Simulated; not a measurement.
# Li: single points about a listed cell

A set of self-consistent runs on Li under further strains and shifts, swapped elements, distortions that keep the symmetry, other functionals, to map its energy surface near the listed cell.

Computed with an electronic-structure code (DFT PBE, scalar-relativistic, plane waves, PAW, unless a step's input says otherwise).

### 1 Starting point

The structure is cubic, space group Im-3m (No. 229). The conventional cell has a = 3.500 Å, b = 3.500 Å, c = 3.500 Å, α = 90.00°, β = 90.00°, γ = 90.00°. Around Li (site symmetry m-3m) lie 8 Li at 3.03 Å.

Structure file:

```cif
data_structure
_symmetry_space_group_name_H-M 'Im-3m'
_symmetry_Int_Tables_number 229
_cell_length_a 3.5000
_cell_length_b 3.5000
_cell_length_c 3.5000
_cell_angle_alpha 90.000
_cell_angle_beta 90.000
_cell_angle_gamma 90.000
_cell_volume 42.88
loop_
_atom_site_label
_atom_site_type_symbol
_atom_site_symmetry_multiplicity
_atom_site_Wyckoff_symbol
_atom_site_fract_x
_atom_site_fract_y
_atom_site_fract_z
_atom_site_occupancy
Li1 Li 2 a 0.00000 0.00000 0.00000 1
```

The structure comes from the Crystallography Open Database.

### 2 Another functional, on a distorted cell: r2SCAN

Against the listed cell: strain xx, yy, zz, yz, xz, xy = -2.1, -2.1, -2.1, +0.0, +0.0, +0.0 %.

Input file input.yaml:

```yaml
crystal:
  lattice:
    - [-1.7140025, 1.7140025, 1.7140025]
    - [1.7140025, -1.7140025, 1.7140025]
    - [1.7140025, 1.7140025, -1.7140025]
  atoms:
    - { symbol: Li, position: [0.0, 0.0, 0.0] }
basis:
  ecutwfc: 500
kpoints:
  mp_grid: { grid: [16, 16, 16] }
hamiltonian:
  xc: r2scan
scf:
  occupations: { method: gaussian, width: 0.1 }
output:
  forces: true
  stress: true
  eigenvalues: true
  populations: true
```

The run is started by

```sh
> dft run input.yaml --threads 1 --pin off --max-ram 1331MiB --backend cpu --events-out ev --progress --plain --runs-dir out
```

The program printed (excerpt; [...] marks lines left out):

```text
Warning: RAYON_NUM_THREADS=1 ignored (pool sized by the plan → 1); use --threads N
[...]
Pseudopotentials: kind: paw
Pseudopotential: Li, paw, valence charge 3, recommended cutoff 500 eV (meta_gga), Li.paw
Functional definition: r2SCAN
[...]
Crystal: 1 atoms, lattice volume = 20.142 Å³
Basis set: ecut = 500 eV, 531 PW (Γ), exchange–correlation on 96×96×96 points (64 copies of the dense FFT grid, shifted against one another)
Bands: 6, of which v1, the nominal top of the filled ones, is band 2 counted from 1 (1 counted from 0)
Symmetry: 48 space group operations
Space group: Im-3m (ITA 229), of the structure as read, at distance tolerance 2.7e-5 Å
k-points: 145 of 4096
[...]
SCF iter   1: F=—  HF=-205.133762 eV  |F-HF|=—  |Δ(HF+E_count)|=         —  Δρ=2.30e-3  dr2=3.01e-4  dr2_τ=3.69e-4  ethr=1.77e-3  ⟨swp⟩=4.9  Hψ=7152  notcnv=0
[...]
SCF iter   6: F=-205.133516 eV  HF=-205.133516 eV  |F-HF|=1.22e-11  |Δ(HF+E_count)|=   1.22e-9  Δρ=3.51e-7  dr2=7.23e-12  dr2_τ=4.00e-13  ethr=7.07e-12  ⟨swp⟩=2.6  Hψ=3075  notcnv=0
[...]
SCF converged after 6 iterations
Free energy (F): -205.133516 eV
[...]
E sigma→0 (E₀):  -205.132176 eV
Entropy (-TS):   -0.002681 eV (-2.681 meV/atom)
Fermi energy:    1.080540 eV
[...]
--- Forces (eV/Å), atoms counted from 1 ---
  atom   1  Li     0.00000000    -0.00000000     0.00000000
[...]
--- Stress (GPa, compression-positive) ---
        0.600142       0.000000      -0.000000
       -0.000000       0.600142      -0.000000
        0.000000      -0.000000       0.600142
  P = ⅓ Tr σ = 0.6001 GPa (6.001 kbar)
--- Band table (eV; the first three rows and the last of 145) ---
  k-point 0: bands = ["-46.9907", "-2.8476", "17.3727", "17.3727", "17.3727", "21.7884"]
[...]
--- Löwdin populations: 1 site ---
  site symbol       q [e]
     0     Li      2.9169
  spilling = 0.027706 (of n_electrons = 3.000000)
```

It took 3 s on 1 thread of an x86-64 CPU, shared host; peak memory 0.35 GiB.

Site by site:

| atom | Löwdin electrons |
| --- | --- |
| Li1 | 2.92 |

### 3 A distortion of lower symmetry

The change: strain xx, yy, zz, yz, xz, xy = +3.5, +3.5, +3.5, -1.0, -1.0, -1.0 %.

Input file input.yaml:

```yaml
crystal:
  lattice:
    - [-1.84625, 1.81125, 1.81125]
    - [1.81125, -1.84625, 1.81125]
    - [1.81125, 1.81125, -1.84625]
  atoms:
    - { symbol: Li, position: [0.0, 0.0, 0.0] }
basis:
  ecutwfc: 420
kpoints:
  mp_grid: { grid: [15, 15, 15] }
hamiltonian:
  xc: pbe
scf:
  occupations: { method: gaussian, width: 0.1 }
output:
  forces: true
  stress: true
  eigenvalues: true
```

The run is started by

```sh
> dft run input.yaml --threads 1 --pin off --max-ram 1331MiB --backend cpu --events-out ev --progress --plain --runs-dir out
```

The program printed (excerpt; [...] marks lines left out):

```text
Warning: RAYON_NUM_THREADS=1 ignored (pool sized by the plan → 1); use --threads N
[...]
Pseudopotentials: kind: paw
Pseudopotential: Li, paw, valence charge 3, recommended cutoff 420 eV (normal), Li.paw
Functional definition: PBE
[...]
Crystal: 1 atoms, lattice volume = 23.761 Å³
Basis set: ecut = 420 eV, 453 PW (Γ), exchange–correlation on 48×48×48 points (8 copies of the dense FFT grid, shifted against one another)
Bands: 6, of which v1, the nominal top of the filled ones, is band 2 counted from 1 (1 counted from 0)
Symmetry: 12 space group operations
Space group: R-3m (ITA 166), of the structure as read, at distance tolerance 2.9e-5 Å
k-points: 344 of 3375
[...]
SCF iter   1: F=—  HF=-204.665080 eV  |F-HF|=—  |Δ(HF+E_count)|=         —  Δρ=2.67e-4  dr2=6.66e-6  ethr=1.77e-3  ⟨swp⟩=4.0  Hψ=16137  notcnv=0
[...]
SCF iter   6: F=-204.665093 eV  HF=-204.665093 eV  |F-HF|=5.68e-14  |Δ(HF+E_count)|=  2.67e-12  Δρ=1.33e-8  dr2=2.52e-14  ethr=1.00e-12  ⟨swp⟩=1.7  Hψ=6388  notcnv=0
[...]
SCF converged after 6 iterations
Free energy (F): -204.665093 eV
[...]
E sigma→0 (E₀):  -204.663618 eV
Entropy (-TS):   -0.002950 eV (-2.950 meV/atom)
Fermi energy:    0.574878 eV
[...]
--- Forces (eV/Å), atoms counted from 1 ---
  atom   1  Li    -0.00000000     0.00000000     0.00000000
[...]
--- Stress (GPa, compression-positive) ---
       -1.698112       0.198960       0.198960
        0.198960      -1.698112       0.198960
        0.198960       0.198960      -1.698112
  P = ⅓ Tr σ = -1.6981 GPa (-16.981 kbar)
--- Band table (eV; the first three rows and the last of 344) ---
  k-point 0: bands = ["-46.2474", "-2.8089", "13.4037", "13.4037", "13.8790", "17.9061"]
[...]
```

It took 3 s on 1 thread of an x86-64 CPU, shared host; peak memory 0.37 GiB.

### 4 A distortion that keeps the symmetry

Against the listed cell: strain xx, yy, zz, yz, xz, xy = +0.7, +0.7, +0.7, +0.0, +0.0, +0.0 %.

Input file input.yaml:

```yaml
crystal:
  lattice:
    - [-1.7617775, 1.7617775, 1.7617775]
    - [1.7617775, -1.7617775, 1.7617775]
    - [1.7617775, 1.7617775, -1.7617775]
  atoms:
    - { symbol: Li, position: [0.0, 0.0, 0.0] }
basis:
  ecutwfc: 420
kpoints:
  mp_grid: { grid: [14, 14, 14] }
hamiltonian:
  xc: pbe
scf:
  occupations: { method: gaussian, width: 0.1 }
output:
  forces: true
  stress: true
  eigenvalues: true
```

The run is started by

```sh
> dft run input.yaml --threads 1 --pin off --max-ram 1331MiB --backend cpu --events-out ev --progress --plain --runs-dir out
```

The program printed (excerpt; [...] marks lines left out):

```text
Warning: RAYON_NUM_THREADS=1 ignored (pool sized by the plan → 1); use --threads N
[...]
Pseudopotentials: kind: paw
Pseudopotential: Li, paw, valence charge 3, recommended cutoff 420 eV (normal), Li.paw
Functional definition: PBE
[...]
Crystal: 1 atoms, lattice volume = 21.873 Å³
Basis set: ecut = 420 eV, 429 PW (Γ), exchange–correlation on 48×48×48 points (8 copies of the dense FFT grid, shifted against one another)
Bands: 6, of which v1, the nominal top of the filled ones, is band 2 counted from 1 (1 counted from 0)
Symmetry: 48 space group operations
Space group: Im-3m (ITA 229), of the structure as read, at distance tolerance 2.8e-5 Å
k-points: 104 of 2744
[...]
SCF iter   1: F=—  HF=-204.681785 eV  |F-HF|=—  |Δ(HF+E_count)|=         —  Δρ=1.78e-4  dr2=5.04e-6  ethr=1.77e-3  ⟨swp⟩=4.1  Hψ=4864  notcnv=0
[...]
SCF iter   6: F=-204.681791 eV  HF=-204.681791 eV  |F-HF|=5.68e-14  |Δ(HF+E_count)|=  2.30e-12  Δρ=1.68e-8  dr2=3.44e-14  ethr=1.00e-12  ⟨swp⟩=1.8  Hψ=1951  notcnv=0
[...]
SCF converged after 6 iterations
Free energy (F): -204.681791 eV
[...]
E sigma→0 (E₀):  -204.680077 eV
Entropy (-TS):   -0.003428 eV (-3.428 meV/atom)
Fermi energy:    0.769647 eV
[...]
--- Forces (eV/Å), atoms counted from 1 ---
  atom   1  Li     0.00000000    -0.00000000     0.00000000
[...]
--- Stress (GPa, compression-positive) ---
       -0.922584       0.000000      -0.000000
        0.000000      -0.922584       0.000000
        0.000000       0.000000      -0.922584
  P = ⅓ Tr σ = -0.9226 GPa (-9.226 kbar)
--- Band table (eV; the first three rows and the last of 104) ---
  k-point 0: bands = ["-45.8587", "-2.6843", "14.6159", "14.6159", "14.6159", "19.2309"]
[...]
```

It took 1.1 s on 1 thread of an x86-64 CPU, shared host; peak memory 0.29 GiB.

### 5 A distortion of lower symmetry

The change: strain xx, yy, zz, yz, xz, xy = -2.2, -2.2, -2.2, +4.0, -4.0, -4.0 %.

Input file input.yaml:

```yaml
crystal:
  lattice:
    - [-1.85185, 1.85185, 1.85185]
    - [1.71185, -1.71185, 1.57185]
    - [1.71185, 1.57185, -1.71185]
  atoms:
    - { symbol: Li, position: [0.0, 0.0, 0.0] }
basis:
  ecutwfc: 420
kpoints:
  mp_grid: { grid: [15, 15, 15] }
hamiltonian:
  xc: pbe
scf:
  occupations: { method: gaussian, width: 0.1 }
output:
  forces: true
  stress: true
  eigenvalues: true
```

The run is started by

```sh
> dft run input.yaml --threads 1 --pin off --max-ram 1331MiB --backend cpu --events-out ev --progress --plain --runs-dir out
```

The program printed (excerpt; [...] marks lines left out):

```text
Warning: RAYON_NUM_THREADS=1 ignored (pool sized by the plan → 1); use --threads N
[...]
Pseudopotentials: kind: paw
Pseudopotential: Li, paw, valence charge 3, recommended cutoff 420 eV (normal), Li.paw
Functional definition: PBE
[...]
Crystal: 1 atoms, lattice volume = 19.968 Å³
Basis set: ecut = 420 eV, 399 PW (Γ), exchange–correlation on 48×40×40 points (8 copies of the dense FFT grid, shifted against one another)
Bands: 6, of which v1, the nominal top of the filled ones, is band 2 counted from 1 (1 counted from 0)
Symmetry: 12 space group operations
Space group: R-3m (ITA 166), of the structure as read, at distance tolerance 2.7e-5 Å
k-points: 344 of 3375
[...]
SCF iter   1: F=—  HF=-204.676639 eV  |F-HF|=—  |Δ(HF+E_count)|=         —  Δρ=1.85e-4  dr2=3.72e-6  ethr=1.77e-3  ⟨swp⟩=4.1  Hψ=16260  notcnv=0
[...]
SCF iter   6: F=-204.676650 eV  HF=-204.676650 eV  |F-HF|=0.00e0  |Δ(HF+E_count)|=  2.50e-12  Δρ=2.11e-8  dr2=5.58e-14  ethr=1.00e-12  ⟨swp⟩=1.7  Hψ=6362  notcnv=0
[...]
SCF converged after 6 iterations
Free energy (F): -204.676650 eV
[...]
E sigma→0 (E₀):  -204.675486 eV
Entropy (-TS):   -0.002328 eV (-2.328 meV/atom)
Fermi energy:    1.075810 eV
[...]
--- Forces (eV/Å), atoms counted from 1 ---
  atom   1  Li     0.00000000    -0.00000000     0.00000000
[...]
--- Stress (GPa, compression-positive) ---
        0.179677       0.668017       0.668017
        0.668017       0.179677      -0.668017
        0.668017      -0.668017       0.179677
  P = ⅓ Tr σ = 0.1797 GPa (1.797 kbar)
--- Band table (eV; the first three rows and the last of 344) ---
  k-point 0: bands = ["-45.4476", "-2.5187", "14.6307", "15.9719", "15.9719", "19.1440"]
[...]
```

Run time: 2.3 s. Hardware: 1 thread of an x86-64 CPU, shared host; peak memory 0.38 GiB.

### 6 Substitution of an element, cell strained: Li → Rb, first probe

The change: Rb takes all sites of Li, and lengths are scaled by 1.431 as a first guess of the size; strain xx, yy, zz, yz, xz, xy = +1.5, +1.5, +1.5, +0.0, +0.0, +0.0 %.

Input file input.yaml:

```yaml
crystal:
  lattice:
    - [-2.5420323906, 2.5420323906, 2.5420323906]
    - [2.5420323906, -2.5420323906, 2.5420323906]
    - [2.5420323906, 2.5420323906, -2.5420323906]
  atoms:
    - { symbol: Rb, position: [0.0, 0.0, 0.0] }
basis:
  ecutwfc: 420
kpoints:
  mp_grid: { grid: [6, 6, 6] }
hamiltonian:
  xc: pbe
scf:
  occupations: { method: gaussian, width: 0.1 }
output:
  forces: true
  stress: true
  eigenvalues: true
```

The run is started by

```sh
> dft run input.yaml --threads 1 --pin off --max-ram 1331MiB --backend cpu --events-out ev --progress --plain --runs-dir out
```

The program printed (excerpt; [...] marks lines left out):

```text
[...]
SCF converged after 6 iterations
Free energy (F): -3267.231436 eV
[...]
E sigma→0 (E₀):  -3267.224825 eV
Entropy (-TS):   -0.013221 eV (-13.221 meV/atom)
Fermi energy:    3.594127 eV
[...]
--- Forces (eV/Å), atoms counted from 1 ---
  atom   1  Rb     0.00000000    -0.00000000    -0.00000000
[...]
--- Stress (GPa, compression-positive) ---
        1.702290       0.000000      -0.000000
       -0.000000       1.702290       0.000000
       -0.000000       0.000000       1.702290
  P = ⅓ Tr σ = 1.7023 GPa (17.023 kbar)
--- Band table (eV; the first three rows and the last of 16) ---
  k-point 0: bands = ["-25.2387", "-9.2186", "-9.2186", "-9.2186", "1.1354", "7.5090", "7.5090", "7.5090", "8.7039"]
[...]
```

It took 0.75 s on 1 thread of an x86-64 CPU, shared host; peak memory 0.34 GiB.

### 7 One element swapped, cell strained: Li → Rb

Changes to input.yaml since step 6:

```diff
@@ -10,3 +10,3 @@
 kpoints:
-  mp_grid: { grid: [6, 6, 6] }
+  mp_grid: { grid: [12, 12, 12] }
 hamiltonian:
```

The run is started by

```sh
> dft run input.yaml --threads 1 --pin off --max-ram 1331MiB --backend cpu --events-out ev --progress --plain --runs-dir out
```

The program printed (excerpt; [...] marks lines left out):

```text
Warning: RAYON_NUM_THREADS=1 ignored (pool sized by the plan → 1); use --threads N
[...]
Pseudopotentials: kind: paw
Pseudopotential: Rb, paw, valence charge 9, recommended cutoff 420 eV (normal), Rb.paw
Functional definition: PBE
[...]
Crystal: 1 atoms, lattice volume = 65.706 Å³
Basis set: ecut = 420 eV, 1289 PW (Γ), exchange–correlation on 60×60×60 points (8 copies of the dense FFT grid, shifted against one another)
Bands: 9, of which v1, the nominal top of the filled ones, is band 5 counted from 1 (4 counted from 0)
Symmetry: 48 space group operations
Space group: Im-3m (ITA 229), of the structure as read, at distance tolerance 4.0e-5 Å
k-points: 72 of 1728
[...]
SCF iter   1: F=—  HF=-3267.247076 eV  |F-HF|=—  |Δ(HF+E_count)|=         —  Δρ=3.72e-4  dr2=1.02e-4  ethr=1.77e-3  ⟨swp⟩=6.6  Hψ=5364  notcnv=0
[...]
SCF iter   6: F=-3267.247471 eV  HF=-3267.247471 eV  |F-HF|=6.28e-10  |Δ(HF+E_count)|=   9.70e-9  Δρ=2.73e-6  dr2=2.64e-9  ethr=2.81e-10  ⟨swp⟩=4.4  Hψ=3057  notcnv=0
[...]
SCF converged after 6 iterations
Free energy (F): -3267.247471 eV
[...]
E sigma→0 (E₀):  -3267.244390 eV
Entropy (-TS):   -0.006162 eV (-6.162 meV/atom)
Fermi energy:    3.572218 eV
[...]
--- Forces (eV/Å), atoms counted from 1 ---
  atom   1  Rb     0.00000000    -0.00000000    -0.00000000
[...]
--- Stress (GPa, compression-positive) ---
        1.682816       0.000000      -0.000000
       -0.000000       1.682816      -0.000000
        0.000000      -0.000000       1.682816
  P = ⅓ Tr σ = 1.6828 GPa (16.828 kbar)
--- Band table (eV; the first three rows and the last of 72) ---
  k-point 0: bands = ["-25.2403", "-9.2201", "-9.2201", "-9.2201", "1.1349", "7.5090", "7.5090", "7.5090", "8.7022"]
[...]
```

Run time: 2.7 s. Hardware: 1 thread of an x86-64 CPU, shared host; peak memory 0.37 GiB.

### 8 Functional and cell changed: r2SCAN

The change: strain xx, yy, zz, yz, xz, xy = +3.3, +3.3, +3.3, +0.0, +0.0, +0.0 %.

Input file input.yaml:

```yaml
crystal:
  lattice:
    - [-1.80754, 1.80754, 1.80754]
    - [1.80754, -1.80754, 1.80754]
    - [1.80754, 1.80754, -1.80754]
  atoms:
    - { symbol: Li, position: [0.0, 0.0, 0.0] }
basis:
  ecutwfc: 500
kpoints:
  mp_grid: { grid: [16, 16, 16] }
hamiltonian:
  xc: r2scan
scf:
  occupations: { method: gaussian, width: 0.1 }
output:
  forces: true
  stress: true
  eigenvalues: true
```

The run is started by

```sh
> dft run input.yaml --threads 1 --pin off --max-ram 1331MiB --backend cpu --events-out ev --progress --plain --runs-dir out
```

The program printed (excerpt; [...] marks lines left out):

```text
Warning: RAYON_NUM_THREADS=1 ignored (pool sized by the plan → 1); use --threads N
[...]
Pseudopotentials: kind: paw
Pseudopotential: Li, paw, valence charge 3, recommended cutoff 500 eV (meta_gga), Li.paw
Functional definition: r2SCAN
[...]
Crystal: 1 atoms, lattice volume = 23.622 Å³
Basis set: ecut = 500 eV, 603 PW (Γ), exchange–correlation on 96×96×96 points (64 copies of the dense FFT grid, shifted against one another)
Bands: 6, of which v1, the nominal top of the filled ones, is band 2 counted from 1 (1 counted from 0)
Symmetry: 48 space group operations
Space group: Im-3m (ITA 229), of the structure as read, at distance tolerance 2.9e-5 Å
k-points: 145 of 4096
[...]
SCF iter   1: F=—  HF=-205.123810 eV  |F-HF|=—  |Δ(HF+E_count)|=         —  Δρ=2.09e-3  dr2=3.35e-4  dr2_τ=2.01e-4  ethr=1.77e-3  ⟨swp⟩=5.1  Hψ=7133  notcnv=0
[...]
SCF iter   6: F=-205.124038 eV  HF=-205.124038 eV  |F-HF|=2.73e-12  |Δ(HF+E_count)|=   1.39e-9  Δρ=1.46e-7  dr2=2.18e-12  dr2_τ=1.03e-13  ethr=2.46e-12  ⟨swp⟩=2.4  Hψ=3027  notcnv=0
[...]
SCF converged after 6 iterations
Free energy (F): -205.124038 eV
[...]
E sigma→0 (E₀):  -205.122694 eV
Entropy (-TS):   -0.002688 eV (-2.688 meV/atom)
Fermi energy:    0.603561 eV
[...]
--- Forces (eV/Å), atoms counted from 1 ---
  atom   1  Li     0.00000000     0.00000000     0.00000000
[...]
--- Stress (GPa, compression-positive) ---
       -1.255260      -0.000000      -0.000000
       -0.000000      -1.255260      -0.000000
        0.000000       0.000000      -1.255260
  P = ⅓ Tr σ = -1.2553 GPa (-12.553 kbar)
--- Band table (eV; the first three rows and the last of 145) ---
  k-point 0: bands = ["-47.7526", "-3.0890", "15.2363", "15.2363", "15.2363", "19.3558"]
[...]
```

It took 2.2 s on 1 thread of an x86-64 CPU, shared host; peak memory 0.36 GiB.

### 9 A change within the space group

Against the listed cell: strain xx, yy, zz, yz, xz, xy = +2.0, +2.0, +2.0, +0.0, +0.0, +0.0 %.

Input file input.yaml:

```yaml
crystal:
  lattice:
    - [-1.7855425, 1.7855425, 1.7855425]
    - [1.7855425, -1.7855425, 1.7855425]
    - [1.7855425, 1.7855425, -1.7855425]
  atoms:
    - { symbol: Li, position: [0.0, 0.0, 0.0] }
basis:
  ecutwfc: 420
kpoints:
  mp_grid: { grid: [16, 16, 16] }
hamiltonian:
  xc: pbe
scf:
  occupations: { method: gaussian, width: 0.1 }
output:
  forces: true
  stress: true
  eigenvalues: true
  populations: true
```

The run is started by

```sh
> dft run input.yaml --threads 1 --pin off --max-ram 1331MiB --backend cpu --events-out ev --progress --plain --runs-dir out
```

The program printed (excerpt; [...] marks lines left out):

```text
Warning: RAYON_NUM_THREADS=1 ignored (pool sized by the plan → 1); use --threads N
[...]
Pseudopotentials: kind: paw
Pseudopotential: Li, paw, valence charge 3, recommended cutoff 420 eV (normal), Li.paw
Functional definition: PBE
[...]
Crystal: 1 atoms, lattice volume = 22.770 Å³
Basis set: ecut = 420 eV, 429 PW (Γ), exchange–correlation on 48×48×48 points (8 copies of the dense FFT grid, shifted against one another)
Bands: 6, of which v1, the nominal top of the filled ones, is band 2 counted from 1 (1 counted from 0)
Symmetry: 48 space group operations
Space group: Im-3m (ITA 229), of the structure as read, at distance tolerance 2.8e-5 Å
k-points: 145 of 4096
[...]
SCF iter   1: F=—  HF=-204.676689 eV  |F-HF|=—  |Δ(HF+E_count)|=         —  Δρ=2.18e-4  dr2=5.76e-6  ethr=1.77e-3  ⟨swp⟩=4.0  Hψ=6777  notcnv=0
[...]
SCF iter   6: F=-204.676700 eV  HF=-204.676700 eV  |F-HF|=0.00e0  |Δ(HF+E_count)|=  1.14e-11  Δρ=8.88e-9  dr2=8.60e-15  ethr=1.00e-12  ⟨swp⟩=1.8  Hψ=2910  notcnv=0
[...]
SCF converged after 6 iterations
Free energy (F): -204.676700 eV
[...]
E sigma→0 (E₀):  -204.675262 eV
Entropy (-TS):   -0.002875 eV (-2.875 meV/atom)
Fermi energy:    0.657632 eV
[...]
--- Forces (eV/Å), atoms counted from 1 ---
  atom   1  Li     0.00000000     0.00000000     0.00000000
[...]
--- Stress (GPa, compression-positive) ---
       -1.334700      -0.000000      -0.000000
       -0.000000      -1.334700      -0.000000
       -0.000000      -0.000000      -1.334700
  P = ⅓ Tr σ = -1.3347 GPa (-13.347 kbar)
--- Band table (eV; the first three rows and the last of 145) ---
  k-point 0: bands = ["-46.0483", "-2.7474", "14.1026", "14.1026", "14.1026", "18.6416"]
[...]
--- Löwdin populations: 1 site ---
  site symbol       q [e]
     0     Li      2.9160
  spilling = 0.027990 (of n_electrons = 3.000000)
```

Run time: 1.5 s. Hardware: 1 thread of an x86-64 CPU, shared host; peak memory 0.33 GiB.

By site:

| atom | Löwdin electrons |
| --- | --- |
| Li1 | 2.92 |

### 10 Summary of results

| step | case | energy (meV/atom) | pressure (GPa) | largest force (eV/Å) | gap on the mesh (eV) |
| --- | --- | --- | --- | --- | --- |
| 2 | another functional, on a distorted cell: r2SCAN | n/a | 0.6 | 0.00 | 0.00 |
| 3 | a distortion of lower symmetry | +0.0 | -1.7 | 0.00 | 0.00 |
| 4 | a distortion that keeps the symmetry | -16.5* | -0.9 | 0.00 | 0.00 |
| 5 | a distortion of lower symmetry | -11.9 | 0.2 | 0.00 | 0.00 |
| 7 | one element swapped, cell strained: Li → Rb | n/a | 1.7 | 0.00 | 0.00 |
| 8 | functional and cell changed: r2SCAN | n/a | -1.3 | 0.00 | 0.00 |
| 9 | a change within the space group | -11.6* | -1.3 | 0.00 | 0.00 |

Energies are counted from step 3, with the smearing taken to zero; a star marks another k mesh, which can shift energies by itself, so starred rows don't rank against the others. Other atoms or functionals have another zero of energy (n/a). A gap of 0.00 means none on the mesh at this level.

**Reading.** The distorted cells of the listed formula and level show no gap on the mesh.
